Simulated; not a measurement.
# Al2O3: a line through an energy map, part 2 of 2

Aim: follow the energy of Al₂O₃ (R-3, No. 148; 10 atoms in the cell) along one coordinate, lattice constant c, with the other held at lattice constant a (and b) = 4.800 Å.

DFT PBE, scalar-relativistic, plane waves, PAW. The steps go on from the part before.

## 7. Variant: ecutwfc 800 eV, mixing.algorithm anderson, mixing.beta 0.9, chi_scale 0.3

input.yaml

```yaml
crystal:
  lattice:
    - [2.40015, 1.3857272486, 4.5234985771]
    - [-2.40015, 1.3857272486, 4.5234985771]
    - [0.0, -2.7714544972, 4.5234985771]
  atoms:
    - { symbol: Al, position: [0.0, 0.0, 0.0] }
    - { symbol: Al, position: [0.5, 0.5, 0.5] }
    - { symbol: Al, position: [0.6930720587, 0.6930720587, 0.6930720587] }
    - { symbol: Al, position: [0.3069279413, 0.3069279413, 0.3069279413] }
    - { symbol: O, position: [0.3962553302, 0.1076563051, 0.7204101165] }
    - { symbol: O, position: [0.8923436949, 0.2795898835, 0.6037446698] }
    - { symbol: O, position: [0.2795898835, 0.6037446698, 0.8923436949] }
    - { symbol: O, position: [0.7204101165, 0.3962553302, 0.1076563051] }
    - { symbol: O, position: [0.1076563051, 0.7204101165, 0.3962553302] }
    - { symbol: O, position: [0.6037446698, 0.8923436949, 0.2795898835] }
basis:
  ecutwfc: "800 eV"
kpoints:
  mp_grid: { grid: [6, 6, 6] }
hamiltonian:
  xc: pbe
  pseudopotentials: { kind: paw, paw: { folder: soft_1 } }
scf:
  occupations: { method: gaussian, width: 0.05 }
  mixing: { algorithm: anderson, beta: 0.9 }
  initial_density: { chi_scale: 0.3 }
output:
  forces: true
  eigenvalues: true
  stress: true
```

The run is started by

```
dft run input.yaml --threads 2 --pin off --max-ram 4096MiB --backend cpu --events-out ev --progress --plain --runs-dir out
```

Standard output, shortened:

```text
Warning: RAYON_NUM_THREADS=2 ignored (pool sized by the plan → 2); use --threads N
[...]
Pseudopotentials: kind: paw
Pseudopotential: Al, paw, valence charge 3, recommended cutoff 420 eV (normal), <dir>
Pseudopotential: O, paw, valence charge 6, recommended cutoff 420 eV (normal), <dir>
Functional definition: PBE
[...]
Crystal: 10 atoms, lattice volume = 90.270 Å³
Basis set: ecut = 800 eV, 4629 PW (Γ), exchange–correlation on 100×100×100 points (8 copies of the dense FFT grid, shifted against one another)
Bands: 34, of which v1, the nominal top of the filled ones, is band 24 counted from 1 (23 counted from 0)
Symmetry: 6 space group operations
Space group: R-3 (ITA 148), of the structure as read, at distance tolerance 4.5e-5 Å
k-points: 40 of 216
[...]
SCF iter   1: F=—  HF=-5569.010271 eV  |F-HF|=—  |Δ(HF+E_count)|=         —  Δρ=4.93e-2  dr2=2.39e0  ethr=3.10e-3  ⟨swp⟩=7.4  Hψ=7083  notcnv=0  defer=9
[...]
Free energy (F): -5569.005136 eV
[...]
E sigma→0 (E₀):  -5569.005136 eV
Fermi energy:    9.737208 eV
[...]
--- Forces (eV/Å), atoms counted from 1 ---
  atom   1  Al     0.00000000     0.00000000     0.00000000
  atom   2  Al     0.00000000     0.00000000     0.00000000
  atom   3  Al     0.00000000    -0.00000000    -0.07385762
  atom   4  Al    -0.00000000     0.00000000     0.07385762
  atom   5  O     -0.02181015    -0.07237055     0.08926420
  atom   6  O      0.05176966    -0.05507342    -0.08926420
  atom   7  O     -0.07357981    -0.01729713    -0.08926420
  atom   8  O      0.07357981     0.01729713     0.08926420
[...]
--- Stress (GPa, compression-positive) ---
        6.245586      -0.000004      -0.000000
        0.000004       6.245586      -0.000000
       -0.000000      -0.000000       1.699658
  P = ⅓ Tr σ = 4.7303 GPa (47.303 kbar)
--- Band table (eV; the first three rows and the last of 40) ---
[...]
```

Run time: 18 s. Hardware: 2 threads of Arm Neoverse N1, shared host; peak memory 0.56 GiB.

| run | ending | energy change | pressure (GPa) | gap (eV) | force (eV/Å) | cycles | time |
| --- | --- | --- | --- | --- | --- | --- | --- |
| step 6 | converged | 0 | 4.7 | 5.90 | 0.12 | 8 | 11 s |
| variant | converged | -0.5 meV/atom | 4.7 | 5.90 | 0.12 | 7 | 18 s |

Changing the cutoff, mixing and start moves the energy by -0.5 meV/atom. Mixing only sets the path, so the shift comes from the other change. More plane waves (800 against 520 eV) lower the energy, so the reference carries at least that much basis error. Cost: 7 SCF cycles against 8, 18 s against 11 s.

## 8. The run at (4.800 Å, 14.11 Å)

input.yaml

```yaml
crystal:
  lattice:
    - [2.40015, 1.3857272486, 4.7044333333]
    - [-2.40015, 1.3857272486, 4.7044333333]
    - [0.0, -2.7714544972, 4.7044333333]
  atoms:
    - { symbol: Al, position: [0.0, 0.0, 0.0] }
    - { symbol: Al, position: [0.5, 0.5, 0.5] }
    - { symbol: Al, position: [0.6930720587, 0.6930720587, 0.6930720587] }
    - { symbol: Al, position: [0.3069279413, 0.3069279413, 0.3069279413] }
    - { symbol: O, position: [0.3962553302, 0.1076563051, 0.7204101165] }
    - { symbol: O, position: [0.8923436949, 0.2795898835, 0.6037446698] }
    - { symbol: O, position: [0.2795898835, 0.6037446698, 0.8923436949] }
    - { symbol: O, position: [0.7204101165, 0.3962553302, 0.1076563051] }
    - { symbol: O, position: [0.1076563051, 0.7204101165, 0.3962553302] }
    - { symbol: O, position: [0.6037446698, 0.8923436949, 0.2795898835] }
basis:
  ecutwfc: 520.0
kpoints:
  mp_grid: { grid: [6, 6, 6] }
hamiltonian:
  xc: pbe
  pseudopotentials: { kind: paw, paw: { folder: soft_1 } }
scf:
  occupations: { method: gaussian, width: 0.05 }
output:
  forces: true
  stress: true
  eigenvalues: true
```

The run is started by

```
dft run input.yaml --threads 2 --pin off --max-ram 4096MiB --backend cpu --events-out ev --progress --plain --runs-dir out
```

Standard output, shortened:

```text
[...]
SCF converged after 8 iterations
Free energy (F): -5568.852725 eV
[...]
E sigma→0 (E₀):  -5568.852725 eV
Fermi energy:    9.092916 eV
[...]
--- Forces (eV/Å), atoms counted from 1 ---
  atom   1  Al    -0.00000000     0.00000000    -0.00000000
  atom   2  Al     0.00000000    -0.00000000     0.00000000
  atom   3  Al     0.00000000     0.00000000    -0.33509024
  atom   4  Al    -0.00000000    -0.00000000     0.33509024
  atom   5  O      0.06039373    -0.08164537    -0.32508936
  atom   6  O      0.10090383     0.01147982     0.32508936
  atom   7  O     -0.04051010    -0.09312519     0.32508936
  atom   8  O      0.04051010     0.09312519    -0.32508936
[...]
--- Stress (GPa, compression-positive) ---
        3.032347      -0.000004      -0.000000
        0.000004       3.032347      -0.000000
       -0.000000      -0.000000     -14.331043
  P = ⅓ Tr σ = -2.7554 GPa (-27.554 kbar)
--- Band table (eV; the first three rows and the last of 40) ---
[...]
```

It took 9.6 s on 2 threads of Arm Neoverse N1, shared host; peak memory 0.46 GiB.

On the map this point reads 18 meV/atom.

## 9. Changed: basis.precision f64, mp_grid.grid [3, 3, 3], eigensolver.kind davidson

Changes to input.yaml since step 8:

```diff
@@ -18,4 +18,5 @@
   ecutwfc: 520.0
+  precision: f64
 kpoints:
-  mp_grid: { grid: [6, 6, 6] }
+  mp_grid: { grid: [3, 3, 3] }
 hamiltonian:
@@ -25,5 +26,6 @@
   occupations: { method: gaussian, width: 0.05 }
+  eigensolver: { kind: davidson }
 output:
   forces: true
+  eigenvalues: true
   stress: true
-  eigenvalues: true
```

The run is started by

```
dft run input.yaml --threads 2 --pin off --max-ram 4096MiB --backend cpu --events-out ev --progress --plain --runs-dir out
```

Standard output, shortened:

```text
Warning: RAYON_NUM_THREADS=2 ignored (pool sized by the plan → 2); use --threads N
[...]
[... 4 set-up lines as earlier in the session ...]
[...]
Crystal: 10 atoms, lattice volume = 93.880 Å³
Basis set: ecut = 520 eV, 2537 PW (Γ), exchange–correlation on 90×90×90 points (8 copies of the dense FFT grid, shifted against one another)
Bands: 34, of which v1, the nominal top of the filled ones, is band 24 counted from 1 (23 counted from 0)
[... 2 set-up lines as earlier in the session ...]
k-points: 6 of 27
[...]
SCF iter   1: F=—  HF=-5572.420727 eV  |F-HF|=—  |Δ(HF+E_count)|=         —  Δρ=1.20e-1  dr2=1.35e1  ethr=1.00e-1  ⟨swp⟩=5.8  Hψ=712  notcnv=0
[...]
SCF iter   9: F=-5568.850434 eV  HF=-5568.850434 eV  |F-HF|=5.00e-9  |Δ(HF+E_count)|=  7.32e-10  Δρ=4.24e-6  dr2=1.08e-8  ethr=2.49e-10  ⟨swp⟩=3.7  Hψ=429  notcnv=0
[...]
SCF converged after 9 iterations
Free energy (F): -5568.850434 eV
[...]
E sigma→0 (E₀):  -5568.850434 eV
Fermi energy:    9.092355 eV
[...]
--- Forces (eV/Å), atoms counted from 1 ---
  atom   1  Al     0.00000000     0.00000000     0.00000000
  atom   2  Al     0.00000000    -0.00000000     0.00000000
  atom   3  Al     0.00000000    -0.00000000    -0.33552124
  atom   4  Al    -0.00000000     0.00000000     0.33552124
  atom   5  O      0.06065037    -0.08138840    -0.32573036
  atom   6  O      0.10080961     0.01183056     0.32573036
  atom   7  O     -0.04015924    -0.09321897     0.32573036
  atom   8  O      0.04015924     0.09321897    -0.32573036
[...]
--- Stress (GPa, compression-positive) ---
        3.023625      -0.000004      -0.000000
        0.000004       3.023625      -0.000000
       -0.000000       0.000000     -14.352234
  P = ⅓ Tr σ = -2.7683 GPa (-27.683 kbar)
--- Band table (eV; the first three rows and the last of 6) ---
[... band rows left out ...]
[...]
```

Wall time 3 s (2 threads of Arm Neoverse N1, shared host); peak memory 0.37 GiB.

| run | ending | energy change | pressure (GPa) | gap (eV) | force (eV/Å) | cycles | time |
| --- | --- | --- | --- | --- | --- | --- | --- |
| step 8 | converged | 0 | -2.8 | 5.34 | 0.34 | 8 | 9.6 s |
| variant | converged | +0.2 meV/atom | -2.8 | 5.34 | 0.34 | 9 | 3 s |

Changing the arithmetic precision, k-point mesh and solver leaves the energy as it was (+0.2 meV/atom). Cost: 9 SCF cycles against 8, 3 s against 9.6 s.

## 10. Grid point (4.800 Å, 14.66 Å)

Changes to input.yaml since step 8:

```diff
@@ -2,5 +2,5 @@
   lattice:
-    - [2.40015, 1.3857272486, 4.7044333333]
-    - [-2.40015, 1.3857272486, 4.7044333333]
-    - [0.0, -2.7714544972, 4.7044333333]
+    - [2.40015, 1.3857272486, 4.8853666667]
+    - [-2.40015, 1.3857272486, 4.8853666667]
+    - [0.0, -2.7714544972, 4.8853666667]
   atoms:
@@ -29 +29,5 @@
   eigenvalues: true
+  write_density: true
+  write_potential: true
+  elf: true
+  volumetric_format: npy
```

The run is started by

```
dft run input.yaml --threads 2 --pin off --max-ram 4096MiB --backend cpu --events-out ev --progress --plain --runs-dir out
```

Standard output, shortened:

```text
[...]
SCF converged after 8 iterations
Free energy (F): -5568.372726 eV
[...]
E sigma→0 (E₀):  -5568.372726 eV
Fermi energy:    8.468476 eV
[...]
--- Forces (eV/Å), atoms counted from 1 ---
  atom   1  Al     0.00000000     0.00000000     0.00000000
  atom   2  Al     0.00000000     0.00000000    -0.00000000
  atom   3  Al    -0.00000000     0.00000000    -0.44020625
  atom   4  Al    -0.00000000    -0.00000000     0.44020625
  atom   5  O      0.15644811    -0.11644373    -0.71746059
  atom   6  O      0.17906728     0.07726617     0.71746059
  atom   7  O     -0.02261918    -0.19370990     0.71746059
  atom   8  O      0.02261918     0.19370990    -0.71746059
[...]
--- Stress (GPa, compression-positive) ---
        0.781436      -0.000004       0.000000
        0.000004       0.781436       0.000000
        0.000000       0.000000     -27.887684
  P = ⅓ Tr σ = -8.7749 GPa (-87.749 kbar)
--- Band table (eV; the first three rows and the last of 40) ---
[...]
```

Wall time 14 s (2 threads of Arm Neoverse N1, shared host); peak memory 0.47 GiB.

Energy on the map's scale: 66 meV/atom.

## 11. The run at (4.800 Å, 15.20 Å)

Changes to input.yaml since step 10:

```diff
@@ -2,5 +2,5 @@
   lattice:
-    - [2.40015, 1.3857272486, 4.8853666667]
-    - [-2.40015, 1.3857272486, 4.8853666667]
-    - [0.0, -2.7714544972, 4.8853666667]
+    - [2.40015, 1.3857272486, 5.0663333333]
+    - [-2.40015, 1.3857272486, 5.0663333333]
+    - [0.0, -2.7714544972, 5.0663333333]
   atoms:
@@ -29,5 +29 @@
   eigenvalues: true
-  write_density: true
-  write_potential: true
-  elf: true
-  volumetric_format: npy
```

The run is started by

```
dft run input.yaml --threads 2 --pin off --max-ram 4096MiB --backend cpu --events-out ev --progress --plain --runs-dir out
```

Standard output, shortened:

```text
[...]
SCF converged after 8 iterations
Free energy (F): -5567.611450 eV
[...]
E sigma→0 (E₀):  -5567.611450 eV
Fermi energy:    7.864093 eV
[...]
--- Forces (eV/Å), atoms counted from 1 ---
  atom   1  Al     0.00000000     0.00000000    -0.00000000
  atom   2  Al     0.00000000     0.00000000     0.00000000
  atom   3  Al    -0.00000000    -0.00000000    -0.41813080
  atom   4  Al     0.00000000     0.00000000     0.41813080
  atom   5  O      0.26317960    -0.17118462    -1.08431068
  atom   6  O      0.27984003     0.14232791     1.08431068
  atom   7  O     -0.01666043    -0.31351253     1.08431068
  atom   8  O      0.01666043     0.31351253    -1.08431068
[...]
--- Stress (GPa, compression-positive) ---
       -0.689164      -0.000004      -0.000000
        0.000004      -0.689164      -0.000000
       -0.000000      -0.000000     -39.336384
  P = ⅓ Tr σ = -13.5716 GPa (-135.716 kbar)
--- Band table (eV; the first three rows and the last of 40) ---
[...]
```

Wall time 10 s (2 threads of Arm Neoverse N1, shared host); peak memory 0.47 GiB.

Energy on the map's scale: 142 meV/atom.

## 12. Changed: dispersion d4, occupations.method tetrahedron, ecutwfc left out, width left out

Changes to input.yaml since step 11:

```diff
@@ -16,4 +16,2 @@
     - { symbol: O, position: [0.6037446698, 0.8923436949, 0.2795898835] }
-basis:
-  ecutwfc: 520.0
 kpoints:
@@ -23,7 +21,8 @@
   pseudopotentials: { kind: paw, paw: { folder: soft_1 } }
+  dispersion: d4
 scf:
-  occupations: { method: gaussian, width: 0.05 }
+  occupations: { method: tetrahedron }
 output:
   forces: true
+  eigenvalues: true
   stress: true
-  eigenvalues: true
```

The run is started by

```
dft run input.yaml --threads 2 --pin off --max-ram 4096MiB --backend cpu --events-out ev --progress --plain --runs-dir out
```

Standard output, shortened:

```text
Warning: output.forces, output.stress, relax.cell or npt_langevin: where a Kohn–Sham band that disperses or a degenerate level is filled in part under the method tetrahedron, the forces or the stress that this run publishes need not agree with its energy (scf.occupations.method in the [...]
Warning: RAYON_NUM_THREADS=2 ignored (pool sized by the plan → 2); use --threads N
[...]
[... 4 set-up lines as earlier in the session ...]
[...]
Crystal: 10 atoms, lattice volume = 101.102 Å³
Basis set: ecut = 420 eV, 1955 PW (Γ), exchange–correlation on 80×80×80 points (8 copies of the dense FFT grid, shifted against one another)
Bands: 34, of which v1, the nominal top of the filled ones, is band 24 counted from 1 (23 counted from 0)
[... 1 set-up line as earlier in the session ...]
Space group: R-3 (ITA 148), of the structure as read, at distance tolerance 4.7e-5 Å
k-points: 40 of 216
[...]
SCF converged after 8 iterations
Stability not checked: this state was not tested for a lower state beside it, because cold or Methfessel-Paxton smearing, or corrected tetrahedra, fill the levels in a way that the test cannot read (fill_not_monotonic; see scf.lower_state_search)
Free energy (F): -5569.864461 eV
[...]
E sigma→0 (E₀):  -5569.864461 eV
Fermi energy:    5.822745 eV
[...]
--- Forces (eV/Å), atoms counted from 1 ---
  atom   1  Al     0.00000000     0.00000000     0.00000000
  atom   2  Al     0.00000000    -0.00000000     0.00000000
  atom   3  Al    -0.00000000    -0.00000000    -0.38573326
  atom   4  Al     0.00000000     0.00000000     0.38573326
  atom   5  O      0.27273892    -0.17879076    -1.08459637
  atom   6  O      0.29120680     0.14680345     1.08459637
  atom   7  O     -0.01846788    -0.32559421     1.08459637
  atom   8  O      0.01846788     0.32559421    -1.08459637
[...]
--- Stress (GPa, compression-positive) ---
       -4.161691      -0.000004      -0.000000
        0.000004      -4.161691      -0.000000
       -0.000000      -0.000000     -42.791518
  P = ⅓ Tr σ = -17.0383 GPa (-170.383 kbar)
--- Band table (eV; the first three rows and the last of 40) ---
[...]
```

It took 10 s on 2 threads of Arm Neoverse N1, shared host; peak memory 0.41 GiB.

| run | ending | energy change | pressure (GPa) | gap (eV) | force (eV/Å) | cycles | time |
| --- | --- | --- | --- | --- | --- | --- | --- |
| step 11 | converged | 0 | -13.6 | 4.08 | 1.13 | 8 | 10 s |
| variant | converged | -225.3 meV/atom (σ→0) (dispersion and other settings together) | -17.0 | 4.08 | 1.13 | 8 | 10 s |

Changing the dispersion term, smearing and cutoff moves the energy by -225.3 meV/atom (σ→0 values), and the pressure goes from -13.6 to -17.0 GPa. More than one kind of setting changed, and this run alone doesn't tell their shares apart.

## 13. What came out

This closing draws on all 2 parts.

```
lattice constant c (Å)  step  energy (meV/atom)  slope (meV/atom per Å)  pressure (GPa)  band gap on the k-mesh (eV)  largest force on an atom (eV/Å)
                 11.94     3                227                    −293            39.9                         6.29                             2.06
                 12.48     4                100                    −180            25.6                         6.28                             1.07
                 13.03     5                 28                     −86            14.1                         6.20                             0.54
                 13.57     6                3.5                      −7             4.7                         5.90                             0.12
                 14.11     8                 18                      60            −2.8                         5.34                             0.34
                 14.66    10                 66                     116            −8.8                         4.73                             0.74
                 15.20    11                142                     163           −13.6                         4.08                             1.13
```

Energies count from the relaxed crystal. Slopes come from the forces (and the stress, where the cell changes), not from differences of energies.

| run | outcome |
| --- | --- |
| step 7, run with ecutwfc 800 eV, mixing.algorithm anderson, mixing.beta 0.9, chi_scale 0.3 (against step 6) | -0.5 meV/atom |
| step 9, run with basis.precision f64, mp_grid.grid [3, 3, 3], eigensolver.kind davidson (against step 8) | +0.2 meV/atom |
| step 12, run with dispersion d4, occupations.method tetrahedron, ecutwfc left out, width left out (against step 11) | -225.3 meV/atom; the pressure goes from -13.6 to -17.0 GPa |

What this shows: The lowest point computed on the line is at 13.57 Å, 3.5 meV/atom from the zero. A fit to energies and slopes at the lowest point and its two neighbours puts the minimum at 13.625 Å, with a curvature of about 130 meV/atom per Å². The well is lopsided: two grid steps out, the energy rises by 96 meV/atom towards smaller values and 63 meV/atom towards larger ones. The highest point computed, at 11.94 Å, lies 224 meV/atom above the lowest. This is one cut through a surface in two coordinates; the map's lowest point lies off it. With the other coordinates free, the energies away from the reference would be the same or lower.

These are semilocal Kohn-Sham gaps, which aren't the measured quantity. Such gaps usually fall short of the measured ones.
